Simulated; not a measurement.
Geometry optimisation, DFT PBEsol, scalar-relativistic, plane waves, PAW.

Input:

```yaml
crystal:
  lattice:
    - [6.44, 0.0, 0.0]
    - [0.0, 5.2, 0.0]
    - [0.0, 0.0, 18.506738]
  atoms:
    - { symbol: Zn, position: [0.25, 0.0, 0.05403437] }
    - { symbol: Zn, position: [0.0, 0.5, 0.10426116] }
    - { symbol: O, position: [0.25, 0.375, 0.05403437] }
    - { symbol: O, position: [0.0, 0.875, 0.10426116] }
    - { symbol: Zn, position: [0.0, 0.0, 0.20471473] }
    - { symbol: Zn, position: [0.25, 0.5, 0.25494151] }
    - { symbol: O, position: [0.0, 0.375, 0.20471473] }
    - { symbol: O, position: [0.25, 0.875, 0.25494151] }
    - { symbol: Zn, position: [0.25, 0.0, 0.35539508] }
    - { symbol: Zn, position: [0.5, 0.5, 0.40562186] }
    - { symbol: O, position: [0.25, 0.375, 0.35539508] }
    - { symbol: O, position: [0.5, 0.875, 0.40562186] }
    - { symbol: Zn, position: [0.75, 0.0, 0.05403437] }
    - { symbol: Zn, position: [0.5, 0.5, 0.10426116] }
    - { symbol: O, position: [0.75, 0.375, 0.05403437] }
    - { symbol: O, position: [0.5, 0.875, 0.10426116] }
    - { symbol: Zn, position: [0.5, 0.0, 0.20471473] }
    - { symbol: Zn, position: [0.75, 0.5, 0.25494151] }
    - { symbol: O, position: [0.5, 0.375, 0.20471473] }
    - { symbol: O, position: [0.75, 0.875, 0.25494151] }
    - { symbol: Zn, position: [0.75, 0.0, 0.35539508] }
    - { symbol: Zn, position: [1.0, 0.5, 0.40562186] }
    - { symbol: O, position: [0.75, 0.375, 0.35539508] }
    - { symbol: O, position: [1.0, 0.875, 0.40562186] }
    - { symbol: Si, position: [0.375, 0.4375, 0.52503783], spin: 1.0 }
    - { symbol: H, position: [0.66666667, 0.08333333, 0.43101802] }
    - { symbol: H, position: [0.20609946, 0.63049587, 0.54784033] }
    - { symbol: H, position: [0.32448735, 0.15985121, 0.54784033] }
magnetization:
  spin_polarized: true
basis:
  ecutwfc: 420.0
kpoints:
  mp_grid: { grid: [2, 2, 1] }
hamiltonian:
  xc: pbesol
  pseudopotentials: { kind: paw, paw: { folder: soft_1 } }
scf:
  occupations: { method: gaussian, width: 0.05 }
  lower_state_search: "off"
relax:
  f_tol: 0.03
  max_steps: 60
  adjacent_minimum: "off"
  constraints: [{ sites: [0, 1, 2, 3, 12, 13, 14, 15] }]
```

Launched with:

```bash
$ dft run input.yaml --threads 4 --pin off --max-ram 10240MiB --backend cpu --events-out ev --progress --plain --runs-dir out
```

**Question.** Where does it end, and by what steps?

**Answer.** It converged. Limits of this set-up: coarse k mesh, thin slab, slab without dipole correction, PAW files made for another functional. After 15 steps the energy has fallen by 3.535 eV; H26 moved furthest, 1.40 Å. Parted: Zn21–H26 (1.56 → 2.52 Å). Joined: O12–H26 (1.60 → 0.98 Å), Zn22–Si25 (3.29 → 2.66 Å).

```
step  energy less start (eV)  largest force component (eV/Å)  accepted
   0                  0.0000                           1.848       yes
   1                 -0.9605                           2.852       yes
   2                 -1.8970                           3.201       yes
   3                 -2.5855                           2.514       yes
   4                 -2.3709                           7.908        no
   5                 -2.9466                           1.534       yes
   6                 -3.1217                           0.799       yes
   7                 -3.2438                           0.642       yes
   8                 -3.3471                           0.269       yes
   9                 -3.4039                           1.039       yes
  10                 -3.4736                           0.818       yes
  11                 -3.5050                           0.435       yes
  12                 -3.5309                           0.119       yes
  13                 -3.5322                           0.163       yes
  14                 -3.5350                           0.031       yes
  15                 -3.5353                           0.010       yes
```

```xyz
28
Lattice="6.4400 0.0000 0.0000 0.0000 5.2000 0.0000 0.0000 0.0000 18.5067" Properties=species:S:1:pos:R:3
Zn 1.610 0.000 1.000
Zn 0.000 2.600 1.930
O 1.610 1.950 1.000
O 0.000 4.550 1.930
Zn -0.024 0.054 3.795
Zn 1.613 2.637 4.654
O -0.048 2.009 3.844
O 1.617 4.605 4.658
Zn 1.528 0.033 6.518
Zn 3.157 2.527 7.690
O 1.638 1.977 6.483
O 3.224 4.581 7.478
Zn 4.830 0.000 1.000
Zn 3.220 2.600 1.930
O 4.830 1.950 1.000
O 3.220 4.550 1.930
Zn 3.245 0.061 3.795
Zn 4.823 2.639 4.843
O 3.266 2.012 3.836
O 4.824 4.618 4.771
Zn 4.940 0.061 6.644
Zn 6.552 2.681 7.538
O 4.822 2.035 6.780
O 6.483 4.576 7.508
Si 1.735 2.117 9.565
H 3.138 -0.249 8.380
H 1.546 3.039 10.739
H 1.478 0.734 10.104
```

Whether the end is a true minimum wasn't checked by a vibrational analysis.

Time of the run: 2.8 min on 4 threads of Intel(R) Xeon(R) Platinum 8488C (Sapphire Rapids), on a shared host, peak memory 2.1 GiB.
